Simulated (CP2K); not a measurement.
Crystal: ZrB.

```xyz
2
Lattice="3.2880 0.0000 0.0000 1.6440 2.8475 0.0000 1.6440 0.9492 2.6847" Properties=species:S:1:pos:R:3 pbc="T T T"
Zr    0.0000    0.0000    0.0000
B     3.2880    1.8984    1.3423
```

Program: CP2K 2026.2. Alike in all runs: no spin polarisation; cell as given; k mesh 10 × 10 × 10.

**Question.** Order these runs on this cell by their pressure, lowest first.
A. level r2SCAN; potentials or basis POTENTIAL_UZH Zr GTH-SCAN-q12, B GTH-SCAN-q3; TZVP-MOLOPT-SCAN-GTH basis; smearing fermi-dirac 0.1 eV; EPS_DEFAULT 1.0E-9; NGRIDS 5; points a segment of the path (NPOINTS) 8; bands added on the path 2; CUTOFF of the grids 700 Ry
B. level PBE; potentials or basis POTENTIAL_UZH Zr GTH-PBE-q12, B GTH-PBE-q3; TZVP-MOLOPT-PBE-GTH basis; smearing fermi-dirac 0.05 eV; EPS_DEFAULT 1.0E-9; NGRIDS 5; points a segment of the path (NPOINTS) 10; bands added on the path 6; CUTOFF of the grids 450 Ry
C. level PBEsol; potentials or basis POTENTIAL_UZH Zr GTH-PBE-q12, B GTH-PBE-q3; TZVP-MOLOPT-PBE-GTH basis; smearing fermi-dirac 0.05 eV; EPS_DEFAULT 1.0E-10; NGRIDS 4; CUTOFF of the grids 450 Ry
D. level LDA; potentials or basis GTH_POTENTIALS Zr GTH-PADE-q12, B GTH-PADE-q3; TZVP-MOLOPT-PBE-GTH basis; smearing fermi-dirac 0.1 eV; EPS_DEFAULT 1.0E-9; NGRIDS 4; points a segment of the path (NPOINTS) 8; bands added on the path 6; CUTOFF of the grids 450 Ry

**Answer.** D (24.3 GPa), C (32.0 GPa), B (36.5 GPa), A (38.1 GPa).

Caveats: the basis of atomic orbitals isn't converged, which shifts pressures, moduli and gaps; the pressure on the cell as given is tens of GPa (some runs); so large a pressure means that the cell lies far from this level's equilibrium, or that cutoff or potentials fall short (some runs); the potentials were made for another functional, which shifts forces and pressure (some runs).

Wall time of the runs with 2 atoms in the input: LDA band structure, 3.5 min; PBE band structure, 3.8 min; PBEsol single point, 4.8 min; r2SCAN band structure, 7.8 min. They ran on one thread of Intel Xeon Platinum 8259CL (Skylake/Cascade Lake). Launch command of the longest: `OMP_NUM_THREADS=1 cp2k.psmp -i zrb_bands.inp -o zrb_bands.out`. The times give a sense of scale, and aren't a controlled comparison. The hosts were shared, so the times are rough.
